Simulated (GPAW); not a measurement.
Write an ASE script for GPAW 26.7.0 that does the following.

```
Task                : single point
Functional          : LDA
Potentials or basis : the program's PAW data sets (release 1.2.1) made for this functional
Cutoff              : 450 eV
Basis               : pw
k mesh              : 8 × 8 × 8
Occupations         : fermi-dirac, width 0.05 eV
Spin                : collinear spin, ferromagnetic start
Starting moments    : [3.0, 5.0] μB
Maxiter             : 120
Convergence         : default
```

MnCo:

```
Co Mn
1.0
     2.85360    0.00000    0.00000
     0.00000    2.85360    0.00000
     0.00000    0.00000    2.85360
Co Mn
1 1
Direct
  0.50000 0.50000 0.50000
  0.00000 0.00000 0.00000
```

The cell comes from a database or a generator and needn't be the stable form of this composition.

One way to write it, as run:

run.py

```python
from ase import Atoms
from ase.dft.bandgap import bandgap
from ase.io import write
from ase.units import GPa
from gpaw import GPAW, PW

atoms = Atoms(['Co', 'Mn'],
              cell=[[2.8536, 0.0, 0.0],
                    [0.0, 2.8536, 0.0],
                    [0.0, 0.0, 2.8536]],
              scaled_positions=[[0.5, 0.5, 0.5],
                                [0.0, 0.0, 0.0]],
              pbc=True)
atoms.set_initial_magnetic_moments([3.0, 5.0])

calc = GPAW(mode=PW(450),
            xc='LDA',
            kpts={'size': (8, 8, 8), 'gamma': True},
            occupations={'name': 'fermi-dirac', 'width': 0.05},
            nbands=24,
            maxiter=120,
            txt='gpaw.txt')
atoms.calc = calc
energy = atoms.get_potential_energy()
forces = atoms.get_forces()
stress = atoms.get_stress()
calc.write('gs.gpw')
write('result.traj', atoms)
print(f'Energy: {energy:.6f} eV')
print('Forces (eV/A):')
print(forces.round(4))
print('Stress (GPa):', (stress / GPa).round(3))
print('Moments:', calc.get_magnetic_moments().round(3))
print('Fermi level:', round(calc.get_fermi_level(), 4), 'eV')
print(f'Gap: {bandgap(calc)[0]:.4f} eV, direct: {bandgap(calc, direct=True)[0]:.4f} eV')
```

Potentials or basis: the program's PAW data sets (release 1.2.1) made for this functional, pw.

Command:

```console
$ OMP_NUM_THREADS=1 python run.py
```

Results of the run:

```json
{"Pressure": "-21.3 GPa", "Band gap on the k mesh": "none (metal or under the smearing width)", "Net moment": "3.98 μB per cell", "Site moments": "Co +1.27; Mn +2.63 μB"}
```

Caveat: the cutoff is short for stress and forces, so pressures can be off by a GPa or more; so large a pressure means that the cell lies far from this level's equilibrium, or that cutoff or potentials fall short.

Wall time 23 s on 1 thread of Arm Neoverse V1, on a shared host, peak memory 0.14 GiB.
